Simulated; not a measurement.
**Al3Cu: from a guess to a relaxed structure**

The task: take a trial cell of Al3Cu to zero force and stress.

Method: DFT PBE, scalar-relativistic, plane waves, PAW.

## Step 1: The system as given

Symmetry: P-6m2, No. 187, hexagonal system. The conventional cell has a = 2.644 Å, b = 2.644 Å, c = 8.405 Å, α = 90.00°, β = 90.00°, γ = 120.00°. Around Al (site symmetry -6m2) lie 12 Al at 2.60 to 2.64 Å. Around Al (site symmetry 3m) lie 3 Cu at 2.59 Å and 9 Al at 2.60 to 2.64 Å. Around Cu (site symmetry -6m2) lie 6 Al at 2.59 Å and 6 Cu at 2.64 Å.

As a file:

```
Al Cu
1.0
     2.64434    0.00000    0.00000
    -1.32217    2.29007    0.00000
     0.00000    0.00000    8.40535
Al Cu
3 1
Direct
  0.66667 0.33333 0.50000
  0.33333 0.66667 0.24917
  0.33333 0.66667 0.75083
  0.66667 0.33333 0.00000
```

A structure generator made this guess: species swapped into a database cell of Tc3Os (P-6m2, No. 187), with Al on the Tc sites and Cu on the Os sites. Lengths come from tabulated atomic sizes and are only a guess.

## Step 2: A first look at the guess

Contents of input.yaml:

```yaml
crystal:
  lattice:
    - [2.64434035, 0.0, 0.0]
    - [-1.32217017, 2.29006592, 0.0]
    - [0.0, 0.0, 8.40534954]
  atoms:
    - { symbol: Al, position: [0.66666667, 0.33333333, 0.5] }
    - { symbol: Al, position: [0.33333333, 0.66666667, 0.24916671] }
    - { symbol: Al, position: [0.33333333, 0.66666667, 0.75083329] }
    - { symbol: Cu, position: [0.66666667, 0.33333333, 0.0] }
basis:
  ecutwfc: 420
kpoints:
  mp_grid: { grid: [6, 6, 2] }
hamiltonian:
  xc: pbe
scf:
  occupations: { method: gaussian, width: 0.1 }
  lower_state_search: "off"
output:
  forces: true
  stress: true
  eigenvalues: true
```

Run with:

```console
dft run input.yaml --threads 1 --pin off --max-ram 2560MiB --backend cpu --events-out ev --progress --plain --runs-dir out
```

The log of the run, cut to the lines that bear on the results:

```text
Warning: RAYON_NUM_THREADS=1 ignored (pool sized by the plan → 1); use --threads N
[...]
Pseudopotentials: kind: paw
Pseudopotential: Al, paw, valence charge 3, recommended cutoff 420 eV (normal), Al.paw
Pseudopotential: Cu, paw, valence charge 19, recommended cutoff 420 eV (normal), Cu.paw
Functional definition: PBE
[...]
Crystal: 4 atoms, lattice volume = 50.900 Å³
Basis set: ecut = 420 eV, 1007 PW (Γ), exchange–correlation on 36×36×120 points (8 copies of the dense FFT grid, shifted against one another)
Bands: 18, of which v1, the nominal top of the filled ones, is band 14 counted from 1 (13 counted from 0)
Symmetry: 12 space group operations
Space group: P-6m2 (ITA 187), of the structure as read, at distance tolerance 3.7e-5 Å
k-points: 14 of 72 (time reversal used)
[...]
SCF iter   1: F=—  HF=-8237.191711 eV  |F-HF|=—  |Δ(HF+E_count)|=         —  Δρ=6.10e-3  dr2=1.06e-1  ethr=1.77e-3  ⟨swp⟩=6.9  Hψ=1448  notcnv=0
[...]
SCF iter   7: F=-8237.177434 eV  HF=-8237.177434 eV  |F-HF|=1.23e-8  |Δ(HF+E_count)|=   5.74e-8  Δρ=4.48e-6  dr2=1.84e-8  ethr=3.57e-10  ⟨swp⟩=5.6  Hψ=1030  notcnv=0
[...]
SCF converged after 7 iterations
Free energy (F): -8237.177434 eV
[...]
E sigma→0 (E₀):  -8237.175926 eV
Entropy (-TS):   -0.003017 eV (-0.754 meV/atom)
Fermi energy:    11.895395 eV
[...]
--- Forces (eV/Å), atoms counted from 1 ---
  atom   1  Al    -0.00000000     0.00000000    -0.00000000
  atom   2  Al     0.00000000    -0.00000000    -1.33231515
  atom   3  Al     0.00000000     0.00000000     1.33231515
  atom   4  Cu    -0.00000000    -0.00000000    -0.00000000
[...]
--- Stress (GPa, compression-positive) ---
       22.411162       0.000000       0.000000
        0.000000      22.411162       0.000000
        0.000000       0.000000      23.385560
  P = ⅓ Tr σ = 22.7360 GPa (227.360 kbar)
--- Band table (eV; the first three rows and the last of 14) ---
  k-point 0: bands = ["-101.1976", "-58.6674", "-58.4821", "-58.4821", "-0.3843", "1.6556", "2.6379", "7.0417", "7.6977", "8.6328", "8.6328", "9.1225", "9.1225", "10.0574", "17.7999", "19.0865", "24.5937", "24.5937"]
[...]
```

It took 1.6 s on 1 thread of Arm Neoverse V1, shared host; peak memory 0.27 GiB.

From the probe: pressure 22.7 GPa, largest force 1.33 eV/Å, gap on this mesh none (metal). A cheap, loose relaxation comes first.

## Step 3: A loose first relaxation

input.yaml: that of step 2 with these lines changed.

```diff
@@ -23 +23,6 @@
   eigenvalues: true
+relax:
+  adjacent_minimum: "off"
+  f_tol: 0.04
+  max_steps: 70
+  cell: { stress_tol: 0.4 }
```

Run with:

```console
dft run input.yaml --threads 1 --pin off --max-ram 2560MiB --backend cpu --events-out ev --progress --plain --runs-dir out
```

The log of the run:

```text
Warning: RAYON_NUM_THREADS=1 ignored (pool sized by the plan → 1); use --threads N
Engine: dft, aarch64-unknown-linux-gnu
[... 4 set-up lines as earlier in the session ...]
  parameter kappa = 0.804
  parameter beta = 0.06672455060314922
  exchange = pbe_x(kappa = kappa, mu = beta*pi^2/3)
  correlation = pbe_c(beta = beta)
Crystal: 4 atoms, lattice volume = 50.900 Å³
Basis set: ecut = 420 eV, 1007 PW (Γ), exchange–correlation on 36×36×120 points (8 copies of the dense FFT grid, shifted against one another)
Bands: 18, of which v1, the nominal top of the filled ones, is band 14 counted from 1 (13 counted from 0)
[... 2 set-up lines as earlier in the session ...]
k-points: 14 of 72 (time reversal used)
Non-local potential: Al, projectors of the file, l = 0: 2, l = 1: 2, l = 2: 1
Non-local potential: Cu, projectors of the file, l = 0: 3, l = 1: 2, l = 2: 3, l = 3: 1
PAW form: soft (Blöchl's): semilocal exchange-correlation on the pseudo side does not see the compensation charge
PAW one-centre angular grid: Al, 110 points (default); XC on 64 Gauss nodes
PAW one-centre angular grid: Cu, 590 points (default); XC on 64 Gauss nodes
Initial density: superposition of atomic densities (neutral atoms: chi_scale 0, normalization atom), corrected by the library's trained network
Initial wavefunctions: pseudopotential atomic-orbital guess
Functional: x = pbe(κ = 0.804, μ = 0.2195149727645171), c = pbe(β = 0.06672455060314922)
SCF iter   1: F=—  HF=-8237.191711 eV  |F-HF|=—  |Δ(HF+E_count)|=         —  Δρ=6.10e-3  dr2=1.06e-1  ethr=1.77e-3  ⟨swp⟩=6.9  Hψ=1448  notcnv=0
preconditioner: auto → none  [insulator: Δε(μ)=0.259 eV  Ē_g=7.982 eV  σ=0.100 eV  W_gap=0.54  n_scr=6 (ndim 8)  ℏωp=23.3 eV  f_vac=0.000  D(μ)=0.39/eV (n_scr^D=2)  ε∞_Penn≈9.5]
SCF iter   2: F=—  HF=-8237.181850 eV  |F-HF|=—  |Δ(HF+E_count)|=   9.86e-3  Δρ=3.03e-3  dr2=2.99e-2  ethr=3.77e-4  ⟨swp⟩=2.1  Hψ=392  notcnv=0  defer=1
SCF iter   3: F=—  HF=-8237.177927 eV  |F-HF|=—  |Δ(HF+E_count)|=   3.92e-3  Δρ=1.48e-3  dr2=2.18e-3  ethr=1.07e-4  ⟨swp⟩=1.9  Hψ=319  notcnv=0  defer=2
SCF iter   4: F=—  HF=-8237.177548 eV  |F-HF|=—  |Δ(HF+E_count)|=   3.79e-4  Δρ=6.22e-4  dr2=1.59e-4  ethr=7.79e-6  ⟨swp⟩=2.2  Hψ=349  notcnv=0  defer=2
SCF iter   5: F=—  HF=-8237.177523 eV  |F-HF|=—  |Δ(HF+E_count)|=   2.46e-5  Δρ=1.16e-4  dr2=4.79e-6  ethr=5.69e-7  ⟨swp⟩=2.5  Hψ=381  notcnv=0  defer=2
SCF iter   6: F=—  HF=-8237.177434 eV  |F-HF|=—  |Δ(HF+E_count)|=   8.89e-5  Δρ=2.80e-5  dr2=3.25e-7  ethr=1.71e-8  ⟨swp⟩=1.6  Hψ=273  notcnv=0  defer=2
SCF iter   7: F=-8237.177434 eV  HF=-8237.177434 eV  |F-HF|=1.23e-8  |Δ(HF+E_count)|=   5.74e-8  Δρ=4.48e-6  dr2=1.84e-8  ethr=3.57e-10  ⟨swp⟩=5.6  Hψ=1029  notcnv=0
SCF 1 converged in 7 iterations: F = -8237.177434 eV  dr2 = 1.84e-8
relax step   1: F+E_penalty+E_count = -8237.17743445 eV  Δ(F+E_penalty+E_count) = +0.000e0 eV  max|allowed force component| = 1.332e0 eV/Å  Δτ_max = 0.0000 Å  P = +22.736 GPa  Ω = 50.900 Å³  (7 SCF iters, dr2 threshold 1.00e-7 eV, accepted)
Crystal: 4 atoms, lattice volume = 56.822 Å³
Basis set: ecut = 420 eV, 1127 PW (Γ), exchange–correlation on 36×36×120 points (8 copies of the dense FFT grid, shifted against one another)
Initial density: handed on by an earlier stage of this run
Initial wavefunctions: those handed on with the density
SCF iter   1: F=—  HF=-8238.079989 eV  |F-HF|=—  |Δ(HF+E_count)|=         —  Δρ=3.76e-2  dr2=2.33e0  ethr=3.10e-3  ⟨swp⟩=6.1  Hψ=1270  notcnv=0
preconditioner: auto → none  [insulator: Δε(μ)=0.105 eV  Ē_g=8.002 eV  σ=0.100 eV  W_gap=0.52  n_scr=6 (ndim 8)  ℏωp=22.0 eV  f_vac=0.000  D(μ)=1.37/eV (n_scr^D=4)  ε∞_Penn≈8.6]
SCF iter   2: F=—  HF=-8237.916107 eV  |F-HF|=—  |Δ(HF+E_count)|=   1.64e-1  Δρ=1.19e-2  dr2=8.19e-1  ethr=3.10e-3  ⟨swp⟩=2.4  Hψ=420  notcnv=0  defer=4
SCF iter   3: F=—  HF=-8237.825693 eV  |F-HF|=—  |Δ(HF+E_count)|=   9.04e-2  Δρ=3.00e-3  dr2=2.17e-2  ethr=2.93e-3  ⟨swp⟩=1.8  Hψ=386  notcnv=0  defer=2
SCF iter   4: F=—  HF=-8237.821388 eV  |F-HF|=—  |Δ(HF+E_count)|=   4.30e-3  Δρ=1.60e-3  dr2=1.47e-3  ethr=7.76e-5  ⟨swp⟩=1.8  Hψ=310  notcnv=0  defer=3
SCF iter   5: F=—  HF=-8237.820806 eV  |F-HF|=—  |Δ(HF+E_count)|=   5.82e-4  Δρ=7.16e-4  dr2=1.45e-4  ethr=5.26e-6  ⟨swp⟩=2.1  Hψ=349  notcnv=0  defer=3
SCF iter   6: F=—  HF=-8237.820734 eV  |F-HF|=—  |Δ(HF+E_count)|=   7.26e-5  Δρ=1.24e-4  dr2=7.50e-6  ethr=5.19e-7  ⟨swp⟩=2.1  Hψ=382  notcnv=0  defer=3
SCF iter   7: F=—  HF=-8237.820732 eV  |F-HF|=—  |Δ(HF+E_count)|=   1.73e-6  Δρ=2.48e-5  dr2=5.54e-7  ethr=2.68e-8  ⟨swp⟩=2.1  Hψ=363  notcnv=0  defer=3
SCF iter   8: F=-8237.820732 eV  HF=-8237.820732 eV  |F-HF|=2.06e-8  |Δ(HF+E_count)|=   7.47e-8  Δρ=5.05e-6  dr2=9.80e-9  ethr=1.43e-9  ⟨swp⟩=6.4  Hψ=1194  notcnv=0
SCF 2 converged in 8 iterations: F = -8237.820732 eV  dr2 = 9.80e-9
relax step   2: F+E_penalty+E_count = -8237.82073187 eV  Δ(F+E_penalty+E_count) = -6.433e-1 eV  max|allowed force component| = 3.233e-1 eV/Å  Δτ_max = 0.0892 Å  P = +6.112 GPa  Ω = 56.822 Å³  energy of the carried Pulay correction = -2.891e-3 eV  (8 SCF iters, dr2 threshold 4.00e-7 eV, accepted)
Crystal: 4 atoms, lattice volume = 59.363 Å³
Basis set: ecut = 420 eV, 1181 PW (Γ), exchange–correlation on 36×36×120 points (8 copies of the dense FFT grid, shifted against one another)
iter 1 solved again at ethr=9.45e-4 eV; its pass at ethr=3.10e-3 eV (dr2=2.65e-1 eV) is discarded
SCF iter   1: F=—  HF=-8237.919985 eV  |F-HF|=—  |Δ(HF+E_count)|=         —  Δρ=1.39e-2  dr2=2.66e-1  ethr=9.45e-4  ⟨swp⟩=1.0  Hψ=1574  notcnv=0
preconditioner: auto → none  [insulator: Δε(μ)=0.332 eV  Ē_g=7.456 eV  σ=0.100 eV  W_gap=0.93  n_scr=6 (ndim 8)  ℏωp=21.6 eV  f_vac=0.000  D(μ)=0.76/eV (n_scr^D=4)  ε∞_Penn≈9.4]
SCF iter   2: F=—  HF=-8237.895622 eV  |F-HF|=—  |Δ(HF+E_count)|=   2.44e-2  Δρ=2.51e-3  dr2=4.02e-2  ethr=9.45e-4  ⟨swp⟩=2.2  Hψ=341  notcnv=0
SCF iter   3: F=—  HF=-8237.890822 eV  |F-HF|=—  |Δ(HF+E_count)|=   4.80e-3  Δρ=1.00e-3  dr2=3.24e-3  ethr=1.43e-4  ⟨swp⟩=1.0  Hψ=364  notcnv=0
SCF iter   4: F=—  HF=-8237.890206 eV  |F-HF|=—  |Δ(HF+E_count)|=   6.17e-4  Δρ=6.72e-4  dr2=2.56e-4  ethr=1.16e-5  ⟨swp⟩=2.2  Hψ=343  notcnv=0
SCF iter   5: F=—  HF=-8237.890178 eV  |F-HF|=—  |Δ(HF+E_count)|=   2.80e-5  Δρ=1.58e-4  dr2=7.22e-6  ethr=9.13e-7  ⟨swp⟩=2.1  Hψ=325  notcnv=0
SCF iter   6: F=—  HF=-8237.890175 eV  |F-HF|=—  |Δ(HF+E_count)|=   3.33e-6  Δρ=4.45e-5  dr2=6.87e-7  ethr=2.58e-8  ⟨swp⟩=2.0  Hψ=421  notcnv=0
SCF iter   7: F=-8237.890175 eV  HF=-8237.890175 eV  |F-HF|=1.01e-8  |Δ(HF+E_count)|=   1.24e-7  Δρ=6.17e-6  dr2=1.94e-8  ethr=1.43e-9  ⟨swp⟩=6.1  Hψ=1228  notcnv=0
SCF 3 converged in 7 iterations: F = -8237.890175 eV  dr2 = 1.94e-8
relax step   3: F+E_penalty+E_count = -8237.89017462 eV  Δ(F+E_penalty+E_count) = -6.944e-2 eV  max|allowed force component| = 9.770e-2 eV/Å  Δτ_max = 0.0305 Å  P = +1.335 GPa  Ω = 59.363 Å³  energy of the carried Pulay correction = -4.037e-3 eV  (7 SCF iters, dr2 threshold 4.00e-7 eV, accepted)
Crystal: 4 atoms, lattice volume = 60.304 Å³
iter 1 solved again at ethr=1.48e-4 eV; its pass at ethr=3.10e-3 eV (dr2=4.14e-2 eV) is discarded
SCF iter   1: F=—  HF=-8237.898840 eV  |F-HF|=—  |Δ(HF+E_count)|=         —  Δρ=5.24e-3  dr2=4.15e-2  ethr=1.48e-4  ⟨swp⟩=1.0  Hψ=1575  notcnv=0
preconditioner: auto → none  [insulator: Δε(μ)=0.337 eV  Ē_g=7.276 eV  σ=0.100 eV  W_gap=0.93  n_scr=6 (ndim 8)  ℏωp=21.4 eV  f_vac=0.000  D(μ)=0.76/eV (n_scr^D=4)  ε∞_Penn≈9.6]
SCF iter   2: F=—  HF=-8237.895220 eV  |F-HF|=—  |Δ(HF+E_count)|=   3.62e-3  Δρ=9.91e-4  dr2=6.24e-3  ethr=1.48e-4  ⟨swp⟩=1.9  Hψ=291  notcnv=0
SCF iter   3: F=—  HF=-8237.894489 eV  |F-HF|=—  |Δ(HF+E_count)|=   7.31e-4  Δρ=4.84e-4  dr2=6.51e-4  ethr=2.23e-5  ⟨swp⟩=1.4  Hψ=315  notcnv=0
SCF iter   4: F=—  HF=-8237.894369 eV  |F-HF|=—  |Δ(HF+E_count)|=   1.20e-4  Δρ=2.49e-4  dr2=3.54e-5  ethr=2.33e-6  ⟨swp⟩=2.1  Hψ=368  notcnv=0
SCF iter   5: F=—  HF=-8237.894389 eV  |F-HF|=—  |Δ(HF+E_count)|=   1.97e-5  Δρ=6.21e-5  dr2=1.54e-6  ethr=1.26e-7  ⟨swp⟩=2.3  Hψ=362  notcnv=0
SCF iter   6: F=-8237.894388 eV  HF=-8237.894388 eV  |F-HF|=9.03e-9  |Δ(HF+E_count)|=   5.10e-7  Δρ=1.74e-5  dr2=1.06e-7  ethr=1.43e-9  ⟨swp⟩=6.1  Hψ=1237  notcnv=0
SCF 4 converged in 6 iterations: F = -8237.894388 eV  dr2 = 1.06e-7
relax step   4: F+E_penalty+E_count = -8237.89438849 eV  Δ(F+E_penalty+E_count) = -4.214e-3 eV  max|allowed force component| = 3.418e-3 eV/Å  Δτ_max = 0.0151 Å  P = -0.139 GPa  Ω = 60.304 Å³  energy of the carried Pulay correction = -4.448e-3 eV  (6 SCF iters, dr2 threshold 4.00e-7 eV, accepted)
Crystal: 4 atoms, lattice volume = 60.221 Å³
iter 1 solved again at ethr=1.67e-6 eV; its pass at ethr=3.10e-3 eV (dr2=4.68e-4 eV) is discarded
SCF iter   1: F=—  HF=-8237.894819 eV  |F-HF|=—  |Δ(HF+E_count)|=         —  Δρ=6.68e-4  dr2=4.82e-4  ethr=1.67e-6  ⟨swp⟩=2.0  Hψ=1454  notcnv=0
preconditioner: auto → none  [insulator: Δε(μ)=0.369 eV  Ē_g=7.208 eV  σ=0.100 eV  W_gap=0.91  n_scr=6 (ndim 8)  ℏωp=21.4 eV  f_vac=0.000  D(μ)=0.76/eV (n_scr^D=4)  ε∞_Penn≈9.8]
SCF iter   2: F=—  HF=-8237.894778 eV  |F-HF|=—  |Δ(HF+E_count)|=   4.03e-5  Δρ=1.17e-4  dr2=4.36e-5  ethr=1.67e-6  ⟨swp⟩=1.6  Hψ=274  notcnv=0
SCF iter   3: F=—  HF=-8237.894829 eV  |F-HF|=—  |Δ(HF+E_count)|=   5.10e-5  Δρ=7.09e-5  dr2=1.14e-5  ethr=1.56e-7  ⟨swp⟩=1.6  Hψ=305  notcnv=0
SCF iter   4: F=—  HF=-8237.894828 eV  |F-HF|=—  |Δ(HF+E_count)|=   1.82e-6  Δρ=4.94e-5  dr2=1.09e-6  ethr=4.06e-8  ⟨swp⟩=2.0  Hψ=348  notcnv=0
iter 5 did not close the SCF: its close was put off for the readings that it lacked (scf_convergence_deferred on its scf_iter line)
SCF iter   5: F=-8237.894827 eV  HF=-8237.894827 eV  |F-HF|=4.62e-8  |Δ(HF+E_count)|=   2.05e-7  Δρ=1.22e-5  dr2=7.88e-8  ethr=3.88e-9  ⟨swp⟩=2.3  Hψ=320  notcnv=0
SCF iter   6: F=-8237.894827 eV  HF=-8237.894827 eV  |F-HF|=1.11e-9  |Δ(HF+E_count)|=   1.10e-8  Δρ=2.54e-6  dr2=3.17e-9  ethr=2.81e-10  ⟨swp⟩=2.9  Hψ=895  notcnv=0
SCF 5 converged in 6 iterations: F = -8237.894827 eV  dr2 = 3.17e-9
relax step   5: F+E_penalty+E_count = -8237.89482740 eV  Δ(F+E_penalty+E_count) = -4.389e-4 eV  max|allowed force component| = 2.446e-3 eV/Å  Δτ_max = 0.0009 Å  P = -0.016 GPa  Ω = 60.221 Å³  energy of the carried Pulay correction = -4.412e-3 eV  (6 SCF iters, dr2 threshold 4.00e-7 eV, accepted)
Basis set: ecut = 420 eV, 1181 PW (Γ), exchange–correlation on 40×40×120 points (8 copies of the dense FFT grid, shifted against one another)
Initial wavefunctions: pseudopotential atomic-orbital guess (no wavefunctions were taken with the density)
iter 1 solved again at ethr=1.78e-7 eV; its pass at ethr=3.10e-3 eV (dr2=4.99e-5 eV) is discarded
SCF iter   1: F=—  HF=-8237.901847 eV  |F-HF|=—  |Δ(HF+E_count)|=         —  Δρ=1.44e-3  dr2=3.50e-5  ethr=1.78e-7  ⟨swp⟩=2.9  Hψ=2010  notcnv=0
preconditioner: auto → none  [insulator: Δε(μ)=0.366 eV  Ē_g=7.214 eV  σ=0.100 eV  W_gap=0.92  n_scr=6 (ndim 8)  ℏωp=21.4 eV  f_vac=0.000  D(μ)=0.76/eV (n_scr^D=4)  ε∞_Penn≈9.8]
SCF iter   2: F=—  HF=-8237.904048 eV  |F-HF|=—  |Δ(HF+E_count)|=   2.20e-3  Δρ=7.70e-4  dr2=3.41e-5  ethr=1.25e-7  ⟨swp⟩=2.6  Hψ=427  notcnv=0
SCF iter   3: F=—  HF=-8237.904682 eV  |F-HF|=—  |Δ(HF+E_count)|=   6.35e-4  Δρ=2.85e-4  dr2=3.67e-5  ethr=1.22e-7  ⟨swp⟩=2.0  Hψ=364  notcnv=0
SCF iter   4: F=—  HF=-8237.904760 eV  |F-HF|=—  |Δ(HF+E_count)|=   7.80e-5  Δρ=5.26e-5  dr2=8.96e-7  ethr=1.22e-7  ⟨swp⟩=2.0  Hψ=339  notcnv=0
SCF iter   5: F=—  HF=-8237.904757 eV  |F-HF|=—  |Δ(HF+E_count)|=   2.71e-6  Δρ=2.68e-5  dr2=2.37e-8  ethr=3.20e-9  ⟨swp⟩=1.6  Hψ=279  notcnv=0
SCF iter   6: F=-8237.904758 eV  HF=-8237.904758 eV  |F-HF|=1.11e-9  |Δ(HF+E_count)|=   9.70e-7  Δρ=1.62e-6  dr2=1.10e-9  ethr=9.14e-12  ⟨swp⟩=2.9  Hψ=952  notcnv=0
SCF 6 converged in 6 iterations: F = -8237.904758 eV  dr2 = 1.10e-9
relax step   6: F+E_penalty+E_count = -8237.90475838 eV  Δ(F+E_penalty+E_count) = -9.931e-3 eV  max|allowed force component| = 3.366e-3 eV/Å  Δτ_max = 0.0000 Å  P = +0.237 GPa  Ω = 60.221 Å³  stress off target by 2.67e-1 GPa  SCF on the basis re-selected at this cell (its energy is not comparable with the rows above)  (6 SCF iters)
basis re-selected at this cell: Δ(F+E_penalty+E_count) = -9.931e-3 eV, ΔP = +0.253 GPa vs the last step (what re-selecting the basis moved, of the pressure what is left beyond the Pulay correction that the steps carried, after the strain that the cell walked since its last selection, with what the two solves' SCF thresholds leave and, on support functions, any second-order correction that the steps lacked; it is no measure of the basis error at this ecutwfc). The dense FFT grid was sized anew with the basis: this SCF ran on 20×20×60 points, the steps before it on 18×18×60, so part of this shift can come from that change (see relax.cell in the input reference). This SCF's stress stands 2.67e-1 GPa from its target on what of the cell is left free (relax.cell.stress_tol is 4.00e-1 GPa) and its largest allowed force component is 3.37e-3 eV/Å (relax.f_tol is 4.00e-2 eV/Å): within both
SCF converged after 6 iterations
Free energy (F): -8237.904758 eV
Harris-Foulkes:  -8237.904758 eV  (|F-HF|=1.11e-9)
Internal energy: -8237.900953 eV  (E = F + TS)
E sigma→0 (E₀):  -8237.902856 eV
Entropy (-TS):   -0.003806 eV (-0.951 meV/atom)
Fermi energy:    9.694536 eV
--- Per-component energies (eV) ---
  E_band       = -452.390286
  E_kinetic    = 368.979689
  E_local      = -8385.702663  (includes V_loc(G=0)·N_el)
  E_nonlocal   = 420.200401
  E_hartree    = 3904.849644
  E_xc         = -209.182918
  E_vxc        = -202.986915  (∫ρ·V_xc dr)
  E_paw        = -3064.776826  (= ΣΔE_a)
  E_vpaw       = -462.579839  (= ΣTr[D̂ρ^β])
  E_aug_tail   = 0.000301  (compensation charges beyond the density's cutoff)
  E_ewald      = -1272.268582
  E_smearing   = -0.003806  (= −TS)
  E_closure    = 0.000000  (closes the sum)
  Σ components = -8237.904758   (vs F -8237.904758, Δ=0.00e0)
--- Forces (eV/Å), atoms counted from 1 ---
  atom   1  Al    -0.00000000     0.00000000    -0.00000000
  atom   2  Al    -0.00000000    -0.00000000    -0.00336592
  atom   3  Al    -0.00000000    -0.00000000     0.00336592
  atom   4  Cu     0.00000000     0.00000000    -0.00000000
  max |Σ_I F_I| component: 1.31e-16 eV/Å
--- Stress (GPa, compression-positive) ---
        0.267043       0.000000       0.000000
        0.000000       0.267043       0.000000
        0.000000       0.000000       0.178176
  P = ⅓ Tr σ = 0.2374 GPa (2.374 kbar)
--- Band table (eV; the first three rows and the last of 14) ---
  k-point 0: bands = ["-103.2947", "-60.7582", "-60.6004", "-60.6004", "-1.1883", "0.5142", "1.1206", "5.2560", "6.0727", "6.5599", "6.5599", "6.8886", "6.8886", "7.8123", "15.1195", "16.2490", "21.4810", "21.4810"]
  k-point 1: bands = ["-103.2947", "-60.7582", "-60.6004", "-60.6004", "-0.9248", "-0.4047", "2.8060", "3.4465", "5.9717", "6.5599", "6.5599", "6.8886", "6.8886", "10.2332", "11.5940", "20.1219", "21.5983", "21.5983"]
  k-point 2: bands = ["-103.2941", "-60.7575", "-60.6069", "-60.6021", "-0.4916", "1.1757", "1.8200", "5.6099", "6.0787", "6.4264", "6.7588", "6.8375", "7.4255", "8.2294", "15.5053", "15.6462", "16.8736", "17.3694"]
  k-point 13: bands = ["-103.2921", "-60.7549", "-60.6191", "-60.6189", "5.7543", "5.8017", "5.8551", "5.8640", "6.1623", "7.1215", "7.1503", "7.5131", "8.4604", "8.4958", "9.1963", "11.1007", "11.1974", "11.7200"]
--- Relaxed structure (5 steps of the walk, 5 accepted, 1 SCFs on fresh bases) ---
  F+E_penalty+E_count = -8237.90475838 eV   max|allowed force component| = 3.366e-3 eV/Å   (the final SCF, on the basis selected at the relaxed cell)
  cell:  # Å, volume = 60.2211 Å³
    - [2.8025465025830654, -3.0594604579077005e-9, -6.043406358902211e-27]
    - [-1.4012732486419623, 2.427076468053896, 4.794247221454624e-18]
    - [5.824088459305009e-34, 1.759657803116893e-17, 8.853447822089768]
  atoms:
    - { symbol: Al, position: [0.6666666666666667, 0.3333333333333333, 0.4999999999999999] }
    - { symbol: Al, position: [0.33333333333333337, 0.6666666666666666, 0.23324743936619863] }
    - { symbol: Al, position: [0.33333333333333337, 0.6666666666666666, 0.7667525606338012] }
    - { symbol: Cu, position: [0.6666666666666667, 0.3333333333333333, 1.2037062152420224e-34] }
```

Run time: 11 s. Hardware: 1 thread of Arm Neoverse V1, shared host; peak memory 0.28 GiB.

Step by step:

| step | E - E(step 1) (eV/cell) | largest force component (eV/Å) | pressure (GPa) | volume (Å³) |
| --- | --- | --- | --- | --- |
| 1 | 0.0000 | 1.3323 | 22.74 | 50.90 |
| 2 | -0.6433 | 0.3233 | 6.11 | 56.82 |
| 3 | -0.7127 | 0.0977 | 1.33 | 59.36 |
| 4 | -0.7170 | 0.0034 | -0.14 | 60.30 |
| 5 | -0.7174 | 0.0024 | -0.02 | 60.22 |
| 6 | -0.7273 | 0.0034 | 0.24 | 60.22 |

Step 1 is the start. Step 6 repeats the geometry before it on a plane-wave basis chosen anew for that cell, so its energy need not be comparable with the rows above.

|  | before | after | change |
| --- | --- | --- | --- |
| a (Å) | 2.644 | 2.803 | +6.0 % |
| b (Å) | 2.644 | 2.803 | +6.0 % |
| c (Å) | 8.405 | 8.853 | +5.3 % |
| volume (Å³/atom) | 12.73 | 15.06 | +18.3 % |
| shortest distance (Å) | 2.592 | 2.623 | +1.2 % |
| space group (0.01 Å) | P-6m2 | P-6m2 | same |

Forces and stress were held to the start's 12 operations: a distortion of lower symmetry was not tested.

(Continued in part 2 of 2.)
